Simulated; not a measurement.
# IrRh3: what a guessed cell relaxes into, part 2 of 2

The task: take a trial cell of IrRh3 to zero force and stress.

DFT PBE, scalar-relativistic, plane waves, PAW. Earlier steps stand in the parts before.

## Step 5: Relaxation on the finer mesh

The end of the coarse run is made exact in the group found at a tolerance of 0.06 Å and reduced to its primitive cell.

input.yaml

```yaml
crystal:
  lattice:
    - [2.7401545366, 0.0, 0.0]
    - [-1.3700772683, 2.373043439, 0.0]
    - [0.0, 0.0, 8.7462754228]
  atoms:
    - { symbol: Ir, position: [0.6666666667, 0.3333333333, 0.5] }
    - { symbol: Rh, position: [0.3333333333, 0.6666666667, 0.74971384] }
    - { symbol: Rh, position: [0.3333333333, 0.6666666667, 0.25028616] }
    - { symbol: Rh, position: [0.6666666667, 0.3333333333, 0.0] }
basis:
  ecutwfc: 420
kpoints:
  mp_grid: { grid: [18, 18, 6] }
hamiltonian:
  xc: pbe
scf:
  occupations: { method: gaussian, width: 0.1 }
output:
  forces: true
  stress: true
  eigenvalues: true
relax:
  adjacent_minimum: "off"
  f_tol: 0.01
  max_steps: 80
  cell: { stress_tol: 0.05 }
```

On the command line:

```sh
$ dft run input.yaml --threads 1 --pin off --max-ram 2560MiB --backend cpu --events-out ev --progress --plain --runs-dir out
```

The program printed:

```text
Warning: RAYON_NUM_THREADS=1 ignored (pool sized by the plan → 1); use --threads N
Engine: dft, x86_64-unknown-linux-gnu
Pseudopotentials: kind: paw
Pseudopotential: Ir, paw, valence charge 17, recommended cutoff 420 eV (normal), Ir.paw
Pseudopotential: Rh, paw, valence charge 17, recommended cutoff 420 eV (normal), Rh.paw
Functional definition: PBE
  parameter kappa = 0.804
  parameter beta = 0.06672455060314922
  exchange = pbe_x(kappa = kappa, mu = beta*pi^2/3)
  correlation = pbe_c(beta = beta)
Crystal: 4 atoms, lattice volume = 56.873 Å³
Basis set: ecut = 420 eV, 1127 PW (Γ), exchange–correlation on 40×40×120 points (8 copies of the dense FFT grid, shifted against one another)
Bands: 41, of which v1, the nominal top of the filled ones, is band 34 counted from 1 (33 counted from 0)
Symmetry: 12 space group operations
Space group: P-6m2 (ITA 187), of the structure as read, at distance tolerance 3.8e-5 Å
k-points: 148 of 1944 (time reversal used)
Non-local potential: Ir, projectors of the file, l = 0: 3, l = 1: 2, l = 2: 2, l = 3: 1
Non-local potential: Rh, projectors of the file, l = 0: 3, l = 1: 2, l = 2: 2, l = 3: 1
PAW form: soft (Blöchl's): semilocal exchange-correlation on the pseudo side does not see the compensation charge
PAW one-centre angular grid: Ir, 590 points (default); XC on 64 Gauss nodes
PAW one-centre angular grid: Rh, 590 points (default); XC on 64 Gauss nodes
Initial density: superposition of atomic densities (neutral atoms: chi_scale 0, normalization atom), corrected by the library's trained network
Initial wavefunctions: pseudopotential atomic-orbital guess
Functional: x = pbe(κ = 0.804, μ = 0.2195149727645171), c = pbe(β = 0.06672455060314922)
SCF iter   1: F=—  HF=-31143.857419 eV  |F-HF|=—  |Δ(HF+E_count)|=         —  Δρ=1.05e-2  dr2=2.18e-1  ethr=1.77e-3  ⟨swp⟩=5.7  Hψ=20107  notcnv=0  defer=22
preconditioner: auto → Kerker (q_TF=auto, 2.811 Å⁻¹)  [metal: Δε(μ)=0.002 eV  Ē_g=6.470 eV  σ=0.100 eV  W_gap=0.01  n_scr=24 (ndim 8)  ℏωp=29.5 eV  f_vac=0.000  D(μ)=6.08/eV (n_scr^D=66)]
SCF iter   2: F=—  HF=-31143.859123 eV  |F-HF|=—  |Δ(HF+E_count)|=   1.70e-3  Δρ=5.66e-3  dr2=7.24e-2  ethr=3.20e-4  ⟨swp⟩=1.0  Hψ=7252  notcnv=0  defer=23
SCF iter   3: F=—  HF=-31143.859026 eV  |F-HF|=—  |Δ(HF+E_count)|=   9.75e-5  Δρ=6.74e-4  dr2=2.64e-3  ethr=1.06e-4  ⟨swp⟩=1.0  Hψ=5948  notcnv=0  defer=23
SCF iter   4: F=—  HF=-31143.858910 eV  |F-HF|=—  |Δ(HF+E_count)|=   1.15e-4  Δρ=2.45e-4  dr2=2.07e-4  ethr=3.88e-6  ⟨swp⟩=1.0  Hψ=5948  notcnv=0  defer=23
SCF iter   5: F=—  HF=-31143.858898 eV  |F-HF|=—  |Δ(HF+E_count)|=   1.17e-5  Δρ=6.68e-5  dr2=6.56e-6  ethr=3.04e-7  ⟨swp⟩=1.2  Hψ=6041  notcnv=0  defer=23
SCF iter   6: F=—  HF=-31143.858879 eV  |F-HF|=—  |Δ(HF+E_count)|=   1.97e-5  Δρ=1.90e-5  dr2=1.67e-7  ethr=9.65e-9  ⟨swp⟩=2.2  Hψ=8057  notcnv=0  defer=23
SCF iter   7: F=-31143.858879 eV  HF=-31143.858879 eV  |F-HF|=4.87e-9  |Δ(HF+E_count)|=   1.84e-8  Δρ=5.51e-6  dr2=1.04e-8  ethr=1.47e-10  ⟨swp⟩=6.7  Hψ=20618  notcnv=0
SCF 1 converged in 7 iterations: F = -31143.858879 eV  dr2 = 1.04e-8
relax step   1: F+E_penalty+E_count = -31143.85887880 eV  Δ(F+E_penalty+E_count) = +0.000e0 eV  max|allowed force component| = 2.752e-2 eV/Å  Δτ_max = 0.0000 Å  P = -0.098 GPa  Ω = 56.873 Å³  (7 SCF iters, dr2 threshold 1.00e-7 eV, accepted)
Crystal: 4 atoms, lattice volume = 56.764 Å³
Basis set: ecut = 420 eV, 1103 PW (Γ), exchange–correlation on 40×40×120 points (8 copies of the dense FFT grid, shifted against one another)
Initial density: handed on by an earlier stage of this run
Initial wavefunctions: those handed on with the density
iter 1 solved again at ethr=2.15e-6 eV; its pass at ethr=3.10e-3 eV (dr2=1.46e-3 eV) is discarded
SCF iter   1: F=—  HF=-31143.862550 eV  |F-HF|=—  |Δ(HF+E_count)|=         —  Δρ=2.71e-3  dr2=1.59e-3  ethr=2.15e-6  ⟨swp⟩=2.0  Hψ=30343  notcnv=0
preconditioner: auto → Kerker (q_TF=auto, 2.812 Å⁻¹)  [metal: Δε(μ)=0.001 eV  Ē_g=6.477 eV  σ=0.100 eV  W_gap=0.01  n_scr=24 (ndim 8)  ℏωp=29.6 eV  f_vac=0.000  D(μ)=5.88/eV (n_scr^D=66)]
SCF iter   2: F=—  HF=-31143.862406 eV  |F-HF|=—  |Δ(HF+E_count)|=   1.44e-4  Δρ=1.25e-3  dr2=3.89e-4  ethr=2.15e-6  ⟨swp⟩=1.0  Hψ=6068  notcnv=0
SCF iter   3: F=—  HF=-31143.862326 eV  |F-HF|=—  |Δ(HF+E_count)|=   8.02e-5  Δρ=2.02e-4  dr2=1.64e-5  ethr=5.72e-7  ⟨swp⟩=1.0  Hψ=6068  notcnv=0
SCF iter   4: F=—  HF=-31143.862325 eV  |F-HF|=—  |Δ(HF+E_count)|=   7.33e-7  Δρ=5.36e-5  dr2=6.35e-7  ethr=2.41e-8  ⟨swp⟩=1.9  Hψ=8144  notcnv=0
iter 5 did not close the SCF: its close was put off for the readings that it lacked (scf_convergence_deferred on its scf_iter line)
SCF iter   5: F=-31143.862325 eV  HF=-31143.862325 eV  |F-HF|=6.29e-8  |Δ(HF+E_count)|=   1.08e-8  Δρ=1.01e-5  dr2=8.43e-8  ethr=9.34e-10  ⟨swp⟩=1.3  Hψ=6563  notcnv=0
SCF iter   6: F=-31143.862325 eV  HF=-31143.862325 eV  |F-HF|=1.19e-9  |Δ(HF+E_count)|=   5.28e-9  Δρ=3.18e-6  dr2=3.09e-9  ethr=1.24e-10  ⟨swp⟩=2.0  Hψ=17351  notcnv=0
SCF 2 converged in 6 iterations: F = -31143.862325 eV  dr2 = 3.09e-9
relax step   2: F+E_penalty+E_count = -31143.86232540 eV  Δ(F+E_penalty+E_count) = -3.447e-3 eV  max|allowed force component| = 2.825e-2 eV/Å  Δτ_max = 0.0029 Å  P = +0.302 GPa  Ω = 56.764 Å³  energy of the carried Pulay correction = +6.854e-5 eV  (6 SCF iters, dr2 threshold 4.00e-7 eV, accepted)
Crystal: 4 atoms, lattice volume = 56.854 Å³
iter 1 solved again at ethr=8.36e-7 eV; its pass at ethr=3.10e-3 eV (dr2=5.69e-4 eV) is discarded
SCF iter   1: F=—  HF=-31143.863070 eV  |F-HF|=—  |Δ(HF+E_count)|=         —  Δρ=8.40e-4  dr2=4.32e-4  ethr=8.36e-7  ⟨swp⟩=2.2  Hψ=24771  notcnv=0
preconditioner: auto → Kerker (q_TF=auto, 2.811 Å⁻¹)  [metal: Δε(μ)=0.002 eV  Ē_g=6.466 eV  σ=0.100 eV  W_gap=0.01  n_scr=24 (ndim 8)  ℏωp=29.5 eV  f_vac=0.000  D(μ)=5.92/eV (n_scr^D=66)]
SCF iter   2: F=—  HF=-31143.863050 eV  |F-HF|=—  |Δ(HF+E_count)|=   1.99e-5  Δρ=3.89e-4  dr2=1.11e-4  ethr=6.35e-7  ⟨swp⟩=1.0  Hψ=6068  notcnv=0
SCF iter   3: F=—  HF=-31143.863015 eV  |F-HF|=—  |Δ(HF+E_count)|=   3.49e-5  Δρ=6.45e-5  dr2=5.41e-6  ethr=1.64e-7  ⟨swp⟩=1.0  Hψ=6068  notcnv=0
iter 4 did not close the SCF: its close was put off for the readings that it lacked (scf_convergence_deferred on its scf_iter line)
SCF iter   4: F=-31143.863015 eV  HF=-31143.863015 eV  |F-HF|=8.65e-8  |Δ(HF+E_count)|=   3.70e-7  Δρ=2.11e-5  dr2=1.42e-7  ethr=7.96e-9  ⟨swp⟩=1.5  Hψ=6244  notcnv=0
iter 5 did not close the SCF: its close was put off for the readings that it lacked (scf_convergence_deferred on its scf_iter line)
SCF iter   5: F=-31143.863015 eV  HF=-31143.863015 eV  |F-HF|=3.90e-8  |Δ(HF+E_count)|=   4.99e-8  Δρ=7.15e-6  dr2=5.13e-8  ethr=2.09e-10  ⟨swp⟩=2.0  Hψ=10260  notcnv=0
SCF iter   6: F=-31143.863015 eV  HF=-31143.863015 eV  |F-HF|=8.20e-9  |Δ(HF+E_count)|=   4.83e-9  Δρ=2.23e-6  dr2=8.74e-9  ethr=7.54e-11  ⟨swp⟩=2.0  Hψ=17890  notcnv=0
SCF 3 converged in 6 iterations: F = -31143.863015 eV  dr2 = 8.74e-9
relax step   3: F+E_penalty+E_count = -31143.86301483 eV  Δ(F+E_penalty+E_count) = -6.894e-4 eV  max|allowed force component| = 1.447e-3 eV/Å  Δτ_max = 0.0017 Å  P = -0.107 GPa  Ω = 56.854 Å³  energy of the carried Pulay correction = +1.174e-5 eV  (6 SCF iters, dr2 threshold 4.00e-7 eV, accepted)
Crystal: 4 atoms, lattice volume = 56.824 Å³
iter 1 solved again at ethr=2.17e-8 eV; its pass at ethr=3.10e-3 eV (dr2=1.48e-5 eV) is discarded
SCF iter   1: F=—  HF=-31143.863083 eV  |F-HF|=—  |Δ(HF+E_count)|=         —  Δρ=8.67e-5  dr2=1.47e-5  ethr=2.17e-8  ⟨swp⟩=2.5  Hψ=24295  notcnv=0
preconditioner: auto → Kerker (q_TF=auto, 2.811 Å⁻¹)  [metal: Δε(μ)=0.001 eV  Ē_g=6.470 eV  σ=0.100 eV  W_gap=0.01  n_scr=24 (ndim 8)  ℏωp=29.6 eV  f_vac=0.000  D(μ)=5.92/eV (n_scr^D=66)]
SCF iter   2: F=—  HF=-31143.863040 eV  |F-HF|=—  |Δ(HF+E_count)|=   4.33e-5  Δρ=4.28e-5  dr2=4.30e-6  ethr=2.16e-8  ⟨swp⟩=1.0  Hψ=6068  notcnv=0
SCF iter   3: F=—  HF=-31143.863040 eV  |F-HF|=—  |Δ(HF+E_count)|=   1.75e-7  Δρ=6.94e-6  dr2=1.70e-7  ethr=6.32e-9  ⟨swp⟩=1.0  Hψ=6068  notcnv=0
iter 4 did not close the SCF: its close was put off for the readings that it lacked (scf_convergence_deferred on its scf_iter line)
SCF iter   4: F=-31143.863040 eV  HF=-31143.863040 eV  |F-HF|=8.89e-9  |Δ(HF+E_count)|=   9.30e-9  Δρ=1.52e-6  dr2=9.63e-9  ethr=2.51e-10  ⟨swp⟩=1.0  Hψ=6068  notcnv=0
iter 5 did not close the SCF: its close was put off for the readings that it lacked (scf_convergence_deferred on its scf_iter line)
SCF iter   5: F=-31143.863040 eV  HF=-31143.863040 eV  |F-HF|=5.49e-10  |Δ(HF+E_count)|=  5.97e-10  Δρ=4.67e-7  dr2=6.08e-10  ethr=1.42e-11  ⟨swp⟩=1.1  Hψ=6078  notcnv=0
SCF iter   6: F=-31143.863040 eV  HF=-31143.863040 eV  |F-HF|=3.64e-12  |Δ(HF+E_count)|=  2.55e-11  Δρ=1.70e-7  dr2=1.14e-11  ethr=1.00e-12  ⟨swp⟩=1.2  Hψ=12806  notcnv=0
SCF 4 converged in 6 iterations: F = -31143.863040 eV  dr2 = 1.14e-11
relax step   4: F+E_penalty+E_count = -31143.86303988 eV  Δ(F+E_penalty+E_count) = -2.505e-5 eV  max|allowed force component| = 2.190e-3 eV/Å  Δτ_max = 0.0002 Å  P = +0.042 GPa  Ω = 56.824 Å³  energy of the carried Pulay correction = +3.080e-5 eV  (6 SCF iters, dr2 threshold 3.40e-8 eV, accepted)
Crystal: 4 atoms, lattice volume = 56.832 Å³
iter 1 solved again at ethr=1.20e-9 eV; its pass at ethr=3.10e-3 eV (dr2=8.17e-7 eV) is discarded
SCF iter   1: F=—  HF=-31143.863079 eV  |F-HF|=—  |Δ(HF+E_count)|=         —  Δρ=2.54e-5  dr2=7.90e-7  ethr=1.20e-9  ⟨swp⟩=2.2  Hψ=24455  notcnv=0
preconditioner: auto → Kerker (q_TF=auto, 2.811 Å⁻¹)  [metal: Δε(μ)=0.001 eV  Ē_g=6.469 eV  σ=0.100 eV  W_gap=0.01  n_scr=24 (ndim 8)  ℏωp=29.6 eV  f_vac=0.000  D(μ)=5.92/eV (n_scr^D=66)]
SCF iter   2: F=—  HF=-31143.863036 eV  |F-HF|=—  |Δ(HF+E_count)|=   4.30e-5  Δρ=1.31e-5  dr2=2.44e-7  ethr=1.16e-9  ⟨swp⟩=1.0  Hψ=6068  notcnv=0
SCF iter   3: F=—  HF=-31143.863036 eV  |F-HF|=—  |Δ(HF+E_count)|=   1.30e-8  Δρ=2.04e-6  dr2=1.06e-8  ethr=3.59e-10  ⟨swp⟩=1.0  Hψ=6068  notcnv=0
iter 4 did not close the SCF: its close was put off for the readings that it lacked (scf_convergence_deferred on its scf_iter line)
SCF iter   4: F=-31143.863036 eV  HF=-31143.863036 eV  |F-HF|=8.99e-10  |Δ(HF+E_count)|=  8.29e-10  Δρ=5.22e-7  dr2=9.79e-10  ethr=1.56e-11  ⟨swp⟩=1.0  Hψ=6068  notcnv=0
iter 5 did not close the SCF: its close was put off for the readings that it lacked (scf_convergence_deferred on its scf_iter line)
SCF iter   5: F=-31143.863036 eV  HF=-31143.863036 eV  |F-HF|=1.42e-10  |Δ(HF+E_count)|=  6.55e-11  Δρ=2.17e-7  dr2=1.44e-10  ethr=1.44e-12  ⟨swp⟩=1.0  Hψ=6071  notcnv=0
SCF iter   6: F=-31143.863036 eV  HF=-31143.863036 eV  |F-HF|=3.64e-12  |Δ(HF+E_count)|=  1.82e-11  Δρ=6.67e-8  dr2=1.31e-12  ethr=1.00e-12  ⟨swp⟩=1.3  Hψ=12812  notcnv=0
SCF 5 converged in 6 iterations: F = -31143.863036 eV  dr2 = 1.31e-12
relax step   5: F+E_penalty+E_count = -31143.86303609 eV  Δ(F+E_penalty+E_count) = +3.791e-6 eV  max|allowed force component| = 1.279e-4 eV/Å  Δτ_max = 0.0001 Å  P = -0.000 GPa  Ω = 56.832 Å³  energy of the carried Pulay correction = +2.552e-5 eV  (6 SCF iters, dr2 threshold 7.45e-9 eV, accepted)
Initial wavefunctions: pseudopotential atomic-orbital guess (no wavefunctions were taken with the density)
iter 1 solved again at ethr=4.56e-8 eV; its pass at ethr=3.10e-3 eV (dr2=3.10e-5 eV) is discarded
SCF iter   1: F=—  HF=-31143.863041 eV  |F-HF|=—  |Δ(HF+E_count)|=         —  Δρ=2.97e-5  dr2=4.79e-8  ethr=4.56e-8  ⟨swp⟩=3.0  Hψ=35020  notcnv=0
SCF iter   2: F=—  HF=-31143.863013 eV  |F-HF|=—  |Δ(HF+E_count)|=   2.77e-5  Δρ=1.40e-5  dr2=8.57e-9  ethr=7.04e-11  ⟨swp⟩=2.3  Hψ=11088  notcnv=0
SCF iter   3: F=—  HF=-31143.863013 eV  |F-HF|=—  |Δ(HF+E_count)|=   1.07e-7  Δρ=2.69e-6  dr2=6.67e-10  ethr=1.26e-11  ⟨swp⟩=2.7  Hψ=11448  notcnv=0
iter 4 did not close the SCF: its close was put off for the readings that it lacked (scf_convergence_deferred on its scf_iter line)
SCF iter   4: F=-31143.863013 eV  HF=-31143.863013 eV  |F-HF|=5.09e-11  |Δ(HF+E_count)|=   3.06e-9  Δρ=4.77e-7  dr2=2.33e-11  ethr=1.00e-12  ⟨swp⟩=2.6  Hψ=9746  notcnv=0
iter 5 did not close the SCF: its close was put off for the readings that it lacked (scf_convergence_deferred on its scf_iter line)
SCF iter   5: F=-31143.863013 eV  HF=-31143.863013 eV  |F-HF|=3.64e-12  |Δ(HF+E_count)|=  5.82e-11  Δρ=1.44e-7  dr2=2.84e-12  ethr=1.00e-12  ⟨swp⟩=1.0  Hψ=6068  notcnv=0
iter 6 did not close the SCF: its close was put off for the readings that it lacked (scf_convergence_deferred on its scf_iter line)
SCF iter   6: F=-31143.863013 eV  HF=-31143.863013 eV  |F-HF|=7.28e-12  |Δ(HF+E_count)|=    0.00e0  Δρ=1.52e-8  dr2=9.61e-14  ethr=1.00e-12  ⟨swp⟩=1.0  Hψ=6068  notcnv=0
iter 7 did not close the SCF: its close was put off for the readings that it lacked (scf_convergence_deferred on its scf_iter line)
SCF iter   7: F=-31143.863013 eV  HF=-31143.863013 eV  |F-HF|=7.28e-12  |Δ(HF+E_count)|=  7.28e-12  Δρ=4.05e-9  dr2=6.06e-15  ethr=1.00e-12  ⟨swp⟩=1.0  Hψ=6068  notcnv=0
SCF iter   8: F=-31143.863013 eV  HF=-31143.863013 eV  |F-HF|=3.64e-12  |Δ(HF+E_count)|=  3.64e-12  Δρ=7.46e-10  dr2=2.83e-16  ethr=1.00e-12  ⟨swp⟩=1.0  Hψ=12728  notcnv=0
SCF 6 converged in 8 iterations: F = -31143.863013 eV  dr2 = 2.83e-16
relax step   6: F+E_penalty+E_count = -31143.86301300 eV  Δ(F+E_penalty+E_count) = +2.309e-5 eV  max|allowed force component| = 1.074e-4 eV/Å  Δτ_max = 0.0000 Å  P = -0.001 GPa  Ω = 56.832 Å³  stress off target by 1.38e-3 GPa  SCF on the basis re-selected at this cell (its energy is not comparable with the rows above)  (8 SCF iters)
basis re-selected at this cell: Δ(F+E_penalty+E_count) = +2.309e-5 eV, ΔP = -0.000 GPa vs the last step (what re-selecting the basis moved, of the pressure what is left beyond the Pulay correction that the steps carried, after the strain that the cell walked since its last selection, with what the two solves' SCF thresholds leave and, on support functions, any second-order correction that the steps lacked; it is no measure of the basis error at this ecutwfc). This SCF's stress stands 1.38e-3 GPa from its target on what of the cell is left free (relax.cell.stress_tol is 5.00e-2 GPa) and its largest allowed force component is 1.07e-4 eV/Å (relax.f_tol is 1.00e-2 eV/Å): within both
SCF converged after 8 iterations
Free energy (F): -31143.863013 eV
Harris-Foulkes:  -31143.863013 eV  (|F-HF|=3.64e-12)
Internal energy: -31143.833430 eV  (E = F + TS)
E sigma→0 (E₀):  -31143.848222 eV
Entropy (-TS):   -0.029583 eV (-7.396 meV/atom)
Fermi energy:    22.608485 eV
--- Per-component energies (eV) ---
  E_band       = -380.349500
  E_kinetic    = 2340.631597
  E_local      = -5881.191688  (includes V_loc(G=0)·N_el)
  E_nonlocal   = 1136.459169
  E_hartree    = 2101.729946
  E_xc         = -932.905292
  E_vxc        = -1134.783659  (∫ρ·V_xc dr)
  E_paw        = -19983.984763  (= ΣΔE_a)
  E_vpaw       = -1044.927493  (= ΣTr[D̂ρ^β])
  E_aug_tail   = 0.002682  (compensation charges beyond the density's cutoff)
  E_ewald      = -9924.575081
  E_smearing   = -0.029583  (= −TS)
  E_closure    = 0.000000  (closes the sum)
  Σ components = -31143.863013   (vs F -31143.863013, Δ=0.00e0)
--- Forces (eV/Å), atoms counted from 1 ---
  atom   1  Ir     0.00000000    -0.00000000     0.00000000
  atom   2  Rh     0.00000000     0.00000000     0.00010736
  atom   3  Rh     0.00000000     0.00000000    -0.00010736
  atom   4  Rh     0.00000000    -0.00000000     0.00000000
  max |Σ_I F_I| component: 1.85e-17 eV/Å
--- Stress (GPa, compression-positive) ---
       -0.000079      -0.000000       0.000000
       -0.000000      -0.000079       0.000000
        0.000000       0.000000      -0.001379
  P = ⅓ Tr σ = -0.0005 GPa (-0.005 kbar)
--- Band table (eV; the first three rows and the last of 148) ---
  k-point 0: bands = ["-70.1563", "-56.2969", "-56.2866", "-56.1618", "-27.0571", "-26.7354", "-26.7354", "-24.3814", "-24.2268", "-23.8959", "-23.8959", "-23.8936", "-23.8862", "-23.8862", "-23.7709", "-23.7709", "13.2807", "15.5448", "16.4055", "16.5327", "19.0675", "19.0675", "19.0753", "19.2699", "19.4685", "19.4685", "19.5546", "19.6468", "19.6468", "20.0957", "20.0957", "20.6398", "20.6398", "22.0833", "22.0833", "22.2573", "22.2573", "22.8041", "22.8041", "23.0228", "30.7040"]
  k-point 1: bands = ["-70.1563", "-56.2969", "-56.2865", "-56.1618", "-27.0571", "-26.7354", "-26.7354", "-24.3866", "-24.2194", "-23.8960", "-23.8960", "-23.8959", "-23.8861", "-23.8861", "-23.7709", "-23.7709", "13.3071", "15.4922", "16.2457", "16.6492", "19.0228", "19.0616", "19.0616", "19.4337", "19.4732", "19.4732", "19.6489", "19.6489", "19.6854", "20.0646", "20.0646", "20.7247", "20.7247", "21.8685", "21.8685", "22.4162", "22.4162", "22.7414", "22.8063", "22.8063", "31.0778"]
  k-point 2: bands = ["-70.1563", "-56.2970", "-56.2864", "-56.1618", "-27.0571", "-26.7354", "-26.7354", "-24.3958", "-24.2053", "-23.9008", "-23.8963", "-23.8963", "-23.8858", "-23.8858", "-23.7710", "-23.7710", "13.3643", "15.3647", "16.1163", "16.7184", "19.0480", "19.0521", "19.0521", "19.4098", "19.4573", "19.4573", "19.6993", "19.6993", "19.9856", "19.9856", "20.3151", "20.9429", "20.9429", "21.5561", "21.5561", "22.0420", "22.5654", "22.5654", "22.8077", "22.8077", "32.0558"]
  k-point 147: bands = ["-70.1107", "-56.2169", "-56.2169", "-56.1029", "-27.1400", "-27.1323", "-26.9570", "-24.2903", "-24.2718", "-24.2575", "-24.2190", "-24.2151", "-24.1413", "-24.0793", "-23.9954", "-23.9391", "17.0545", "17.4678", "17.5504", "17.5704", "17.6620", "18.0754", "18.2801", "18.7472", "19.1681", "19.3238", "19.3581", "19.4507", "20.5453", "20.7434", "21.7992", "21.8684", "22.6291", "22.6436", "22.6508", "22.8807", "27.9095", "29.1705", "29.2998", "29.4141", "29.9037"]
--- Relaxed structure (5 steps of the walk, 5 accepted, 1 SCFs on fresh bases) ---
  F+E_penalty+E_count = -31143.86301300 eV   max|allowed force component| = 1.074e-4 eV/Å   (the final SCF, on the basis selected at the relaxed cell)
  cell:  # Å, volume = 56.8323 Å³
    - [2.7298040994593067, 7.318908292486737e-34, 0.0]
    - [-1.3649020497296533, 2.364079697486662, 0.0]
    - [0.0, 0.0, 8.80645789912123]
  atoms:
    - { symbol: Ir, position: [0.6666666666666666, 0.33333333333333326, 0.5] }
    - { symbol: Rh, position: [0.3333333333333333, 0.6666666666666666, 0.7498397702098304] }
    - { symbol: Rh, position: [0.3333333333333333, 0.6666666666666666, 0.25016022979016966] }
    - { symbol: Rh, position: [0.6666666666666666, 0.33333333333333326, 7.747599121301253e-21] }
```

Wall time 2.5 min (1 thread of Intel Xeon at 2.70GHz, shared host); peak memory 0.55 GiB.

The steps of the relaxation:

| step | energy from step 1 (eV/cell) | largest force component (eV/Å) | pressure (GPa) | volume (Å³) |
| --- | --- | --- | --- | --- |
| 1 | 0.0000 | 0.0275 | -0.10 | 56.87 |
| 2 | -0.0034 | 0.0283 | 0.30 | 56.76 |
| 3 | -0.0041 | 0.0014 | -0.11 | 56.85 |
| 4 | -0.0042 | 0.0022 | 0.04 | 56.82 |
| 5 | -0.0042 | 0.0001 | 0.00 | 56.83 |
| 6 | -0.0041 | 0.0001 | 0.00 | 56.83 |

Step 1 is the start. Step 6 repeats the geometry before it on a plane-wave basis chosen anew for that cell, so its energy need not be comparable with the rows above.

|  | before | after | change |
| --- | --- | --- | --- |
| a (Å) | 2.740 | 2.730 | -0.4 % |
| b (Å) | 2.740 | 2.730 | -0.4 % |
| c (Å) | 8.746 | 8.806 | +0.7 % |
| volume (Å³/atom) | 14.22 | 14.21 | -0.1 % |
| shortest distance (Å) | 2.697 | 2.706 | +0.4 % |
| space group (0.01 Å) | P-6m2 | P-6m2 | same |

Forces and stress were held to the start's 12 operations: a distortion of lower symmetry was not tested.

## Step 6: What came out

What follows sums up all 2 parts. Changes of volume or cell count from the first structure of part 1.

| quantity | value |
| --- | --- |
| symmetry at the end (tolerance 0.05 Å) | space group P-6m2 (No. 187) |
| conventional cell | a = 2.730 Å, b = 2.730 Å, c = 8.806 Å, α = 90.00°, β = 90.00°, γ = 120.00° |
| volume | 14.21 Å³/atom |
| energy over the elements | +0.03 eV/atom |
| gap on the mesh | none (metal) |

The space group P-6m2 (No. 187) is kept, and the volume per atom grows by 3.5 % from the first guess. The formation energy of this structure is too near zero to say whether it is bound against the elements. No finished test with a distortion of lower symmetry is shown, so the end may be a saddle point. Spin-orbit coupling is left out for Ir. Other magnetic orders were not searched.
